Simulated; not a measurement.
Geometry optimisation, DFT PBE, scalar-relativistic, plane waves, PAW.

Input:

```yaml
crystal:
  lattice:
    - [-3.048, -5.279291, 0.0]
    - [4.572, -2.639645, 0.0]
    - [0.0, 0.0, 4.918]
  atoms:
    - { symbol: Ta, position: [0.75000002, 0.50000001, 0.0] }
    - { symbol: Ta, position: [0.75000002, 0.50000001, 0.5] }
    - { symbol: "N", position: [0.50000001, 0.33333334, 0.25] }
    - { symbol: "N", position: [0.50000003, 0.66666669, 0.75] }
    - { symbol: Ta, position: [0.49999999, -1.0e-08, 0.0] }
    - { symbol: Ta, position: [0.49999999, -1.0e-08, 0.5] }
    - { symbol: "N", position: [0.25000005, 0.83333336, 0.25] }
    - { symbol: "N", position: [0.25000001, 0.16666667, 0.75] }
    - { symbol: Ta, position: [0.25000003, 0.50000002, 0.0] }
    - { symbol: Ta, position: [0.25000003, 0.50000002, 0.5] }
    - { symbol: "N", position: [2.0e-08, 0.33333335, 0.25] }
    - { symbol: "N", position: [4.0e-08, 0.66666669, 0.75] }
    - { symbol: Ta, position: [0.0, 0.0, 0.0] }
    - { symbol: Ta, position: [0.0, 0.0, 0.5] }
    - { symbol: "N", position: [0.75000004, 0.83333336, 0.25] }
    - { symbol: "N", position: [0.75, 0.16666666, 0.75] }
    - { symbol: Cu, position: [0.24491801, 0.1628679, 0.37838679] }
basis:
  ecutwfc: 420.0
kpoints:
  mp_grid: { grid: [3, 3, 4] }
hamiltonian:
  xc: pbe
  pseudopotentials: { kind: paw, paw: { folder: soft_1 } }
scf:
  occupations: { method: fermi_dirac, width: 0.15 }
  lower_state_search: "off"
relax:
  f_tol: 0.03
  max_steps: 60
  adjacent_minimum: "off"
```

Command:

```bash
$ dft run input.yaml --threads 4 --pin off --max-ram 10240MiB --backend cpu --events-out ev --progress --plain --runs-dir out
```

Q: Where does it end, and by what steps?

A: The forces met the threshold. Limits of this set-up: coarse k mesh, odd electron count without spin, a small cell, in which the defect meets its images, a typed lattice constant that wasn't relaxed here. After 9 steps the energy has fallen by 12.089 eV; Ta10 moved furthest, 0.38 Å. The start is strongly strained (largest force component 22 eV/Å).

```json
{"step": "0", "energy less start (eV)": "0.0000", "largest force component (eV/Å)": "21.558", "accepted": "yes"}
{"step": "1", "energy less start (eV)": "-8.4633", "largest force component (eV/Å)": "6.481", "accepted": "yes"}
{"step": "2", "energy less start (eV)": "-10.9811", "largest force component (eV/Å)": "1.473", "accepted": "yes"}
{"step": "3", "energy less start (eV)": "-11.3646", "largest force component (eV/Å)": "4.311", "accepted": "yes"}
{"step": "4", "energy less start (eV)": "-11.9704", "largest force component (eV/Å)": "0.916", "accepted": "yes"}
{"step": "5", "energy less start (eV)": "-11.9272", "largest force component (eV/Å)": "0.990", "accepted": "no"}
{"step": "6", "energy less start (eV)": "-12.0818", "largest force component (eV/Å)": "0.234", "accepted": "yes"}
{"step": "7", "energy less start (eV)": "-12.0882", "largest force component (eV/Å)": "0.076", "accepted": "yes"}
{"step": "8", "energy less start (eV)": "-12.0887", "largest force component (eV/Å)": "0.031", "accepted": "yes"}
{"step": "9", "energy less start (eV)": "-12.0888", "largest force component (eV/Å)": "0.009", "accepted": "yes"}
```

```xyz
17
Lattice="-3.0480 -5.2793 0.0000 4.5720 -2.6396 0.0000 0.0000 0.0000 4.9180" Properties=species:S:1:pos:R:3
Ta -0.204 -5.160 0.044
Ta 0.126 -5.349 2.519
N 0.056 -3.636 1.402
N 1.492 -4.409 3.886
Ta -1.392 -2.740 -0.048
Ta -1.861 -2.678 2.446
N 3.018 -3.500 1.059
N -0.020 -1.746 3.580
Ta 1.420 -2.577 0.014
Ta 1.841 -2.821 2.549
N 1.655 -0.867 1.403
N 3.042 -1.724 3.886
Ta 0.155 -0.061 -0.049
Ta -0.134 0.314 2.446
N 1.447 -6.113 1.008
N -1.525 -4.396 3.556
Cu 0.027 -1.773 1.668
```

Whether the end is a true minimum wasn't checked by a vibrational analysis.

Run time: 35 s on 4 threads of Intel(R) Xeon(R) 6975P-C (Granite Rapids) (shared host), peak memory 0.81 GiB.
